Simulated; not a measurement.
# C₆H₁₉N₃Sn: one molecule under many settings

How do the results and run time of C₆H₁₉N₃Sn respond when the settings are drawn wide?

Program: an electronic-structure code, Gaussian basis. Level of theory: the settings change from run to run. These are calculated values, not measurements.

## Step 1: The geometry

The structure was relaxed beforehand with PBE0-D4 in a triple-zeta def2 set. Sn takes a core potential in def2 sets; no spin-orbit term is included.

SMILES `C[N](C)[SnH]([N](C)C)[N](C)C`, 29 atoms, charge 0, spin multiplicity 1.

Atoms are counted from 1 here; the program's logs count them from 0.

Bond lengths: C1–N2 1.441 Å, C1–H11 1.103 Å, C1–H12 1.099 Å, C1–H13 1.093 Å, N2–C3 1.439 Å, N2–Sn4 2.021 Å, C3–H14 1.103 Å, C3–H15 1.099 Å, C3–H16 1.094 Å, Sn4–N5 2.012 Å, Sn4–N8 2.021 Å, Sn4–H17 1.712 Å, N5–C6 1.441 Å, N5–C7 1.441 Å, C6–H18 1.103 Å, C6–H19 1.092 Å, C6–H20 1.099 Å, C7–H21 1.103 Å and more. Angles: N2–C1–H11 113.1°, N2–C1–H12 110.5°, N2–C1–H13 110.6°, H11–C1–H12 107.0°, H11–C1–H13 107.9°, H12–C1–H13 107.5°, C1–N2–C3 113.1°, C1–N2–Sn4 118.9°, C3–N2–Sn4 120.2°, N2–C3–H14 113.3°, N2–C3–H15 110.5°, N2–C3–H16 110.9°, H14–C3–H15 107.0°, H14–C3–H16 107.7°, H15–C3–H16 107.2°, N2–Sn4–N5 101.4°, N2–Sn4–N8 118.7°, N2–Sn4–H17 107.4° and more.

## Step 2: B2PLYP/def2-TZVP

Set apart from the defaults: relativity set to scalar, the search for lower states set to off.

in.yaml reads:

```yaml
crystal:
  periodic: [false, false, false]
  atoms:
    - {symbol: C, position_ang: [-0.545364, 0.219529, 2.381363]}
    - {symbol: N, position_ang: [0.429941, -0.627611, 1.742519]}
    - {symbol: C, position_ang: [0.617629, -1.883339, 2.420238]}
    - {symbol: Sn, position_ang: [0.663531, -0.510833, -0.261318]}
    - {symbol: N, position_ang: [0.993830, 1.458614, -0.509961]}
    - {symbol: C, position_ang: [0.948643, 2.029112, -1.832240]}
    - {symbol: C, position_ang: [1.894214, 2.149993, 0.377270]}
    - {symbol: N, position_ang: [-0.950437, -0.796299, -1.443326]}
    - {symbol: C, position_ang: [-2.110225, 0.038181, -1.254829]}
    - {symbol: C, position_ang: [-1.275607, -2.116829, -1.914357]}
    - {symbol: H, position_ang: [-1.543206, -0.244930, 2.451953]}
    - {symbol: H, position_ang: [-0.230807, 0.463854, 3.406143]}
    - {symbol: H, position_ang: [-0.651681, 1.161569, 1.837270]}
    - {symbol: H, position_ang: [-0.307552, -2.478588, 2.501411]}
    - {symbol: H, position_ang: [0.983416, -1.718211, 3.443808]}
    - {symbol: H, position_ang: [1.362981, -2.496305, 1.905471]}
    - {symbol: H, position_ang: [1.836465, -1.675508, -0.707592]}
    - {symbol: H, position_ang: [1.936183, 2.059399, -2.322489]}
    - {symbol: H, position_ang: [0.271736, 1.459877, -2.473504]}
    - {symbol: H, position_ang: [0.579021, 3.063568, -1.791083]}
    - {symbol: H, position_ang: [2.929197, 2.187090, -0.002125]}
    - {symbol: H, position_ang: [1.567679, 3.189778, 0.520934]}
    - {symbol: H, position_ang: [1.912107, 1.668845, 1.357857]}
    - {symbol: H, position_ang: [-2.646191, 0.172728, -2.205354]}
    - {symbol: H, position_ang: [-2.832237, -0.379671, -0.533382]}
    - {symbol: H, position_ang: [-1.816866, 1.029467, -0.899893]}
    - {symbol: H, position_ang: [-1.949251, -2.668675, -1.237173]}
    - {symbol: H, position_ang: [-1.775855, -2.065266, -2.892025]}
    - {symbol: H, position_ang: [-0.370993, -2.717538, -2.045287]}
basis:
  gaussian: {orbitals: def2-TZVP}
hamiltonian: {xc: {name: B2PLYP}, pseudopotentials: {relativity: scalar}}
scf: {lower_state_search: off}
```

On the command line:

```sh
> dft run in.yaml --threads 11 --pin off --events-out ev --progress --plain --max-ram 120832MiB --backend cuda --devices 0, --max-vram 75GiB
```

Output:

```text
Functional definition: B2PLYP
  name "B2PLYP"
  cite "Grimme, J. Chem. Phys. 124, 034108 (2006) doi:10.1063/1.2148954"
  cite "Becke, Phys. Rev. A 38, 3098 (1988) doi:10.1103/PhysRevA.38.3098"
  cite "Lee, Yang & Parr, Phys. Rev. B 37, 785 (1988) doi:10.1103/PhysRevB.37.785"
  parameter a = 0.53
  parameter c = 0.27
  exchange = (1 - a)*b88_x + a*exact_x
  correlation = (1 - c)*lyp_c + c*(mp2_os + mp2_ss)
these checks for a lower state are left out or cut short: stability, starts, cluster_reference, orbital_swaps, neighbouring_geometries, increment
3209 factors; integrals over basis functions are off by at most 1.2e-3 eV
mean field evaluation 1: about -16790.6668 eV, gradient 8.7e1 eV
mean field evaluation 2: about -16790.9331 eV, gradient 8.7e1 eV
mean field evaluation 4: about -16807.3356 eV, gradient 1.3e1 eV
mean field evaluation 8: about -16807.6453 eV, gradient 8.6e-1 eV
mean field evaluation 16: about -16807.6469 eV, gradient 3.4e-4 eV
mean field -16807.64686677 eV, -617.6696297214 hartree, gradient 4.2e-6 eV, S^2 0.000000; 0 other end points of the search recorded, 0 dependent functions left out
13 core orbitals not correlated: weight in the atoms' cores, before any rotation towards them, 1.000 or more for the frozen orbitals, at most 0.000 for the correlated occupied ones
reference -16807.64715212 eV, -617.6696402079 hartree; 36, 36 occupied and 394, 394 virtual orbitals, 3209 factors
second order -65.46115107 eV of doubles, -0.00000000 eV of singles
Total energy: -16825.32166291 eV, -618.3191664991 hartree
Relativity: scalar
Checks for a lower state left out: stability, starts, cluster_reference, orbital_swaps, neighbouring_geometries, increment
```

Run time: 2.7 s. Hardware: 1 × H100 with 11 threads of AMD EPYC 7R13, shared host; peak host memory 2.4 GiB.

## Step 3: PBE-QIDH/def2-TZVP

Options: unrestricted orbitals.

Changes to in.yaml since step 2:

```diff
@@ -34,3 +34,4 @@
   gaussian: {orbitals: def2-TZVP}
-hamiltonian: {xc: {name: B2PLYP}, pseudopotentials: {relativity: scalar}}
-scf: {lower_state_search: off}
+magnetization: {spin_polarized: true, initial_magnetization: 0}
+hamiltonian: {xc: {name: PBE-QIDH}}
+output: {forces: true}
```

The command is unchanged.

Output (excerpt; [...] marks lines left out):

```text
Functional definition: PBE-QIDH
  name "PBE-QIDH"
  cite "Brémond, Sancho-García, Pérez-Jiménez & Adamo, J. Chem. Phys. 141, 031101 (2014) doi:10.1063/1.4890314"
  cite "Perdew, Burke & Ernzerhof, Phys. Rev. Lett. 77, 3865 (1996) doi:10.1103/PhysRevLett.77.3865"
[...]
3209 factors; integrals over basis functions are off by at most 1.2e-3 eV
[...]
mean field -16796.28407637 eV, -617.2520548763 hartree, gradient 5.6e-6 eV, S^2 0.000000; 0 other end points of the search recorded, 0 dependent functions left out
13 core orbitals not correlated: weight in the atoms' cores, before any rotation towards them, 1.000 or more for the frozen orbitals, at most 0.000 for the correlated occupied ones
reference -16796.28409766 eV, -617.2520556586 hartree; 36, 36 occupied and 394, 394 virtual orbitals, 3209 factors
second order -60.79115839 eV of doubles, -0.00000000 eV of singles
[...]
Atom 19 at     0.579021     3.063568    -1.791083 Å, force     0.052566    -0.142637     0.008686 eV/Å
Atom 20 at     2.929197     2.187090    -0.002125 Å, force    -0.153355    -0.015118     0.040065 eV/Å
Atom 21 at     1.567679     3.189778     0.520934 Å, force     0.035825    -0.144903    -0.030915 eV/Å
Atom 22 at     1.912107     1.668845     1.357857 Å, force    -0.011569     0.048768    -0.126409 eV/Å
Atom 23 at    -2.646191     0.172728    -2.205354 Å, force     0.082461    -0.029812     0.124981 eV/Å
Atom 24 at    -2.832237    -0.379671    -0.533382 Å, force     0.113737     0.045054    -0.100900 eV/Å
Atom 25 at    -1.816866     1.029467    -0.899893 Å, force    -0.019756    -0.125310    -0.043741 eV/Å
Atom 26 at    -1.949251    -2.668675    -1.237173 Å, force     0.098095     0.093570    -0.088688 eV/Å
Atom 27 at    -1.775855    -2.065266    -2.892025 Å, force     0.069982     0.008291     0.140203 eV/Å
Atom 28 at    -0.370993    -2.717538    -2.045287 Å, force    -0.111824     0.086841     0.021234 eV/Å
Dipole moment:    -0.019763    -0.097460     0.014872 e Å
```

Run time: 7.5 s. Hardware: 1 × H100 with 11 threads of AMD EPYC 7R13, shared host; peak host memory 4.3 GiB.

Largest force 0.235 eV/Å, dipole 0.48 D, ⟨S²⟩ 0.000.

## Step 4: CAM-B3LYP/def2-SVP

This run has D3(BJ) dispersion, high accuracy.

Changes to in.yaml since step 3:

```diff
@@ -33,5 +33,4 @@
 basis:
-  gaussian: {orbitals: def2-TZVP}
-magnetization: {spin_polarized: true, initial_magnetization: 0}
-hamiltonian: {xc: {name: PBE-QIDH}}
-output: {forces: true}
+  gaussian: {orbitals: def2-SVP}
+hamiltonian: {xc: {name: CAM-B3LYP}, dispersion: d3bj}
+accuracy: high
```

On the command line:

```sh
> dft run in.yaml --threads 11 --pin off --events-out ev --progress --plain --max-ram 120832MiB --backend cpu
```

Output (excerpt; [...] marks lines left out):

```text
Functional definition: CAM-B3LYP
  name "CAM-B3LYP"
  cite "Yanai, Tew & Handy, Chem. Phys. Lett. 393, 51 (2004) doi:10.1016/j.cplett.2004.06.011"
  cite "Iikura, Tsuneda, Yanai & Hirao, J. Chem. Phys. 115, 3540 (2001) doi:10.1063/1.1383587"
  cite "Becke, Phys. Rev. A 38, 3098 (1988) doi:10.1103/PhysRevA.38.3098"
  cite "Lee, Yang & Parr, Phys. Rev. B 37, 785 (1988) doi:10.1103/PhysRevB.37.785"
  cite "Vosko, Wilk & Nusair, Can. J. Phys. 58, 1200 (1980) doi:10.1139/p80-159"
[...]
  # Exact exchange under (alpha + beta erf(omega r))/r, Becke's under what is left of 1/r.
[...]
6486 factors; integrals over basis functions are off by at most 6.4e-8 eV
1006 factors; integrals over basis functions are off by at most 2.5e-9 eV
[...]
mean field -16817.57676750 eV, -618.0345468428 hartree, gradient 2.7e-8 eV, S^2 0.000000; 0 other end points of the search recorded, 0 dependent functions left out
reference -16817.57680174 eV, -618.0345481008 hartree; 49, 49 occupied and 198, 198 virtual orbitals, 6486 factors
Total energy: -16818.26730661 eV, -618.0599236870 hartree
```

Run time: 11 s. Hardware: 11 threads of AMD EPYC 7R13, shared host; peak memory 3.2 GiB.

## Step 5: revPBE0/def2-mTZVP

Set apart from the defaults: coordinates scaled by 1.05, a grid of angular degree 47, D3(BJ) with three-body dispersion, high accuracy, the search for lower states set to light.

in.yaml reads:

```yaml
crystal:
  periodic: [false, false, false]
  atoms:
    - {symbol: C, position_ang: [-0.572633, 0.230506, 2.500431]}
    - {symbol: N, position_ang: [0.451438, -0.658991, 1.829645]}
    - {symbol: C, position_ang: [0.648511, -1.977505, 2.541250]}
    - {symbol: Sn, position_ang: [0.696707, -0.536374, -0.274384]}
    - {symbol: N, position_ang: [1.043521, 1.531544, -0.535459]}
    - {symbol: C, position_ang: [0.996075, 2.130568, -1.923852]}
    - {symbol: C, position_ang: [1.988925, 2.257493, 0.396134]}
    - {symbol: N, position_ang: [-0.997959, -0.836114, -1.515492]}
    - {symbol: C, position_ang: [-2.215736, 0.040090, -1.317570]}
    - {symbol: C, position_ang: [-1.339387, -2.222670, -2.010075]}
    - {symbol: H, position_ang: [-1.620366, -0.257177, 2.574550]}
    - {symbol: H, position_ang: [-0.242347, 0.487047, 3.576450]}
    - {symbol: H, position_ang: [-0.684265, 1.219647, 1.929133]}
    - {symbol: H, position_ang: [-0.322929, -2.602517, 2.626481]}
    - {symbol: H, position_ang: [1.032587, -1.804122, 3.615998]}
    - {symbol: H, position_ang: [1.431130, -2.621121, 2.000745]}
    - {symbol: H, position_ang: [1.928289, -1.759283, -0.742972]}
    - {symbol: H, position_ang: [2.032992, 2.162369, -2.438613]}
    - {symbol: H, position_ang: [0.285323, 1.532870, -2.597179]}
    - {symbol: H, position_ang: [0.607973, 3.216746, -1.880637]}
    - {symbol: H, position_ang: [3.075656, 2.296445, -0.002231]}
    - {symbol: H, position_ang: [1.646063, 3.349267, 0.546981]}
    - {symbol: H, position_ang: [2.007712, 1.752287, 1.425750]}
    - {symbol: H, position_ang: [-2.778501, 0.181364, -2.315622]}
    - {symbol: H, position_ang: [-2.973849, -0.398655, -0.560051]}
    - {symbol: H, position_ang: [-1.907709, 1.080941, -0.944888]}
    - {symbol: H, position_ang: [-2.046714, -2.802108, -1.299031]}
    - {symbol: H, position_ang: [-1.864648, -2.168529, -3.036626]}
    - {symbol: H, position_ang: [-0.389542, -2.853415, -2.147551]}
basis:
  gaussian: {orbitals: def2-mTZVP, final_grid: {core_spheres: 20, valence_spheres: 16, degree: 47}}
hamiltonian: {xc: {name: revPBE0}, dispersion: d3bjatm}
accuracy: high
scf: {lower_state_search: light}
```

Same command.

Output (excerpt; [...] marks lines left out):

```text
Functional definition: revPBE0
  name "revPBE0"
  cite "Zhang & Yang, Phys. Rev. Lett. 80, 890 (1998) doi:10.1103/PhysRevLett.80.890"
  cite "Adamo & Barone, J. Chem. Phys. 110, 6158 (1999) doi:10.1063/1.478522"
  cite "Perdew, Burke & Ernzerhof, Phys. Rev. Lett. 77, 3865 (1996) doi:10.1103/PhysRevLett.77.3865"
[...]
5900 factors; integrals over basis functions are off by at most 1.8e-7 eV
[...]
mean field -16830.20592050 eV, -618.4986596551 hartree, gradient 6.1e-8 eV, S^2 0.000000; 0 other end points of the search recorded, 0 dependent functions left out
reference -16830.20592661 eV, -618.4986598794 hartree; 49, 49 occupied and 215, 215 virtual orbitals, 5900 factors
Total energy: -16831.72940149 eV, -618.5546465487 hartree
```

It took 10 s on 11 threads of AMD EPYC 7R13, shared host; peak memory 2.9 GiB.

## Step 6: HSE06/ANO-RCC-VTZP

This run has a point charge of 1.00 e beside it.

in.yaml reads:

```yaml
crystal:
  periodic: [false, false, false]
  atoms:
    - {symbol: C, position_ang: [-0.545364, 0.219529, 2.381363]}
    - {symbol: N, position_ang: [0.429941, -0.627611, 1.742519]}
    - {symbol: C, position_ang: [0.617629, -1.883339, 2.420238]}
    - {symbol: Sn, position_ang: [0.663531, -0.510833, -0.261318]}
    - {symbol: N, position_ang: [0.993830, 1.458614, -0.509961]}
    - {symbol: C, position_ang: [0.948643, 2.029112, -1.832240]}
    - {symbol: C, position_ang: [1.894214, 2.149993, 0.377270]}
    - {symbol: N, position_ang: [-0.950437, -0.796299, -1.443326]}
    - {symbol: C, position_ang: [-2.110225, 0.038181, -1.254829]}
    - {symbol: C, position_ang: [-1.275607, -2.116829, -1.914357]}
    - {symbol: H, position_ang: [-1.543206, -0.244930, 2.451953]}
    - {symbol: H, position_ang: [-0.230807, 0.463854, 3.406143]}
    - {symbol: H, position_ang: [-0.651681, 1.161569, 1.837270]}
    - {symbol: H, position_ang: [-0.307552, -2.478588, 2.501411]}
    - {symbol: H, position_ang: [0.983416, -1.718211, 3.443808]}
    - {symbol: H, position_ang: [1.362981, -2.496305, 1.905471]}
    - {symbol: H, position_ang: [1.836465, -1.675508, -0.707592]}
    - {symbol: H, position_ang: [1.936183, 2.059399, -2.322489]}
    - {symbol: H, position_ang: [0.271736, 1.459877, -2.473504]}
    - {symbol: H, position_ang: [0.579021, 3.063568, -1.791083]}
    - {symbol: H, position_ang: [2.929197, 2.187090, -0.002125]}
    - {symbol: H, position_ang: [1.567679, 3.189778, 0.520934]}
    - {symbol: H, position_ang: [1.912107, 1.668845, 1.357857]}
    - {symbol: H, position_ang: [-2.646191, 0.172728, -2.205354]}
    - {symbol: H, position_ang: [-2.832237, -0.379671, -0.533382]}
    - {symbol: H, position_ang: [-1.816866, 1.029467, -0.899893]}
    - {symbol: H, position_ang: [-1.949251, -2.668675, -1.237173]}
    - {symbol: H, position_ang: [-1.775855, -2.065266, -2.892025]}
    - {symbol: H, position_ang: [-0.370993, -2.717538, -2.045287]}
basis:
  gaussian: {orbitals: ANO-RCC-VTZP, point_charges: [{charge: 1.00, position_ang: [5.769, 0.065, -0.295]}]}
hamiltonian: {xc: {name: HSE06}}
```

On the command line:

```sh
> dft run in.yaml --threads 11 --pin off --events-out ev --progress --plain --max-ram 120832MiB --backend cuda --devices 0, --max-vram 75GiB
```

Output (excerpt; [...] marks lines left out):

```text
Functional definition: HSE06
  name "HSE06"
  cite "Heyd, Scuseria & Ernzerhof, J. Chem. Phys. 118, 8207 (2003) doi:10.1063/1.1564060"
  cite "Krukau, Vydrov, Izmaylov & Scuseria, J. Chem. Phys. 125, 224106 (2006) doi:10.1063/1.2404663"
  cite "Heyd & Scuseria, J. Chem. Phys. 120, 7274 (2004) doi:10.1063/1.1668634"
  cite "Ernzerhof & Perdew, J. Chem. Phys. 109, 3313 (1998) doi:10.1063/1.476928"
  cite "Perdew, Burke & Ernzerhof, Phys. Rev. Lett. 77, 3865 (1996) doi:10.1103/PhysRevLett.77.3865"
  parent pbe
[...]
  # The whole range is PBE's own exchange, as in plane waves. The composition of these papers is wPBEh.
[...]
3962 factors; their error is unknown
256 factors; integrals over basis functions are off by at most 5.5e-7 eV
[...]
mean field -179059.63663924 eV, -6580.3202755112 hartree, gradient 4.5e-5 eV, S^2 0.000000; 0 other end points of the search recorded, 0 dependent functions left out
reference -179059.63675584 eV, -6580.3202797961 hartree; 63, 63 occupied and 541, 541 virtual orbitals, 3962 factors
Total energy: -179059.63675584 eV, -6580.3202797961 hartree
Relativity: scalar
```

Run time: 8 s. Hardware: 1 × H100 with 11 threads of AMD EPYC 7R13, shared host.

## Step 7: CAM-B3LYP/def2-TZVPD

Options: coordinates scaled by 0.96, D3(BJ) with three-body dispersion.

in.yaml reads:

```yaml
crystal:
  periodic: [false, false, false]
  atoms:
    - {symbol: C, position_ang: [-0.523550, 0.210748, 2.286109]}
    - {symbol: N, position_ang: [0.412743, -0.602506, 1.672818]}
    - {symbol: C, position_ang: [0.592924, -1.808005, 2.323428]}
    - {symbol: Sn, position_ang: [0.636989, -0.490399, -0.250865]}
    - {symbol: N, position_ang: [0.954077, 1.400269, -0.489563]}
    - {symbol: C, position_ang: [0.910697, 1.947947, -1.758950]}
    - {symbol: C, position_ang: [1.818445, 2.063993, 0.362179]}
    - {symbol: N, position_ang: [-0.912420, -0.764447, -1.385593]}
    - {symbol: C, position_ang: [-2.025816, 0.036653, -1.204636]}
    - {symbol: C, position_ang: [-1.224583, -2.032156, -1.837783]}
    - {symbol: H, position_ang: [-1.481477, -0.235133, 2.353875]}
    - {symbol: H, position_ang: [-0.221575, 0.445300, 3.269897]}
    - {symbol: H, position_ang: [-0.625613, 1.115106, 1.763779]}
    - {symbol: H, position_ang: [-0.295250, -2.379445, 2.401354]}
    - {symbol: H, position_ang: [0.944080, -1.649483, 3.306055]}
    - {symbol: H, position_ang: [1.308462, -2.396453, 1.829252]}
    - {symbol: H, position_ang: [1.763007, -1.608487, -0.679288]}
    - {symbol: H, position_ang: [1.858736, 1.977023, -2.229589]}
    - {symbol: H, position_ang: [0.260867, 1.401481, -2.374564]}
    - {symbol: H, position_ang: [0.555861, 2.941025, -1.719439]}
    - {symbol: H, position_ang: [2.812029, 2.099607, -0.002040]}
    - {symbol: H, position_ang: [1.504972, 3.062187, 0.500097]}
    - {symbol: H, position_ang: [1.835623, 1.602091, 1.303543]}
    - {symbol: H, position_ang: [-2.540344, 0.165819, -2.117140]}
    - {symbol: H, position_ang: [-2.718947, -0.364485, -0.512047]}
    - {symbol: H, position_ang: [-1.744191, 0.988289, -0.863897]}
    - {symbol: H, position_ang: [-1.871281, -2.561928, -1.187686]}
    - {symbol: H, position_ang: [-1.704821, -1.982655, -2.776344]}
    - {symbol: H, position_ang: [-0.356153, -2.608836, -1.963475]}
basis:
  gaussian: {orbitals: def2-TZVPD}
hamiltonian: {xc: {name: CAM-B3LYP}, dispersion: d3bjatm}
output: {forces: true}
```

The command is unchanged.

Output (excerpt; [...] marks lines left out):

```text
Functional definition: CAM-B3LYP
  name "CAM-B3LYP"
  cite "Yanai, Tew & Handy, Chem. Phys. Lett. 393, 51 (2004) doi:10.1016/j.cplett.2004.06.011"
  cite "Iikura, Tsuneda, Yanai & Hirao, J. Chem. Phys. 115, 3540 (2001) doi:10.1063/1.1383587"
  cite "Becke, Phys. Rev. A 38, 3098 (1988) doi:10.1103/PhysRevA.38.3098"
  cite "Lee, Yang & Parr, Phys. Rev. B 37, 785 (1988) doi:10.1103/PhysRevB.37.785"
  cite "Vosko, Wilk & Nusair, Can. J. Phys. 58, 1200 (1980) doi:10.1139/p80-159"
[...]
  # Exact exchange under (alpha + beta erf(omega r))/r, Becke's under what is left of 1/r.
[...]
3014 factors; their error is unknown
1355 factors; integrals over basis functions are off by at most 1.4e-6 eV
[...]
mean field -16829.15042978 eV, -618.4598710867 hartree, gradient 4.0e-5 eV, S^2 0.000000; 0 other end points of the search recorded, 0 dependent functions left out
[...]
Atom 19 at     0.555861     2.941025    -1.719439 Å, force    -0.529118     1.529046    -0.063137 eV/Å
Atom 20 at     2.812029     2.099607    -0.002040 Å, force     1.509608     0.082478    -0.505769 eV/Å
Atom 21 at     1.504972     3.062187     0.500097 Å, force    -0.381115     1.547531     0.284837 eV/Å
Atom 22 at     1.835623     1.602091     1.303543 Å, force     0.121471    -0.594743     1.488707 eV/Å
Atom 23 at    -2.540344     0.165819    -2.117140 Å, force    -0.863709     0.262327    -1.336206 eV/Å
Atom 24 at    -2.718947    -0.364485    -0.512047 Å, force    -1.075396    -0.564605     1.030132 eV/Å
Atom 25 at    -1.744191     0.988289    -0.863897 Å, force     0.285607     1.500499     0.514895 eV/Å
Atom 26 at    -1.871281    -2.561928    -1.187686 Å, force    -0.979659    -0.835617     0.942479 eV/Å
Atom 27 at    -1.704821    -1.982655    -2.776344 Å, force    -0.748860    -0.043628    -1.431623 eV/Å
Atom 28 at    -0.356153    -2.608836    -1.963475 Å, force     1.255534    -0.984485    -0.241848 eV/Å
Dipole moment:    -0.023115    -0.089380     0.015884 e Å
```

Run time: 3.5 s. Hardware: 1 × H100 with 11 threads of AMD EPYC 7R13, shared host.

Largest force 1.619 eV/Å, dipole 0.45 D.

[end of part 1 of 2]
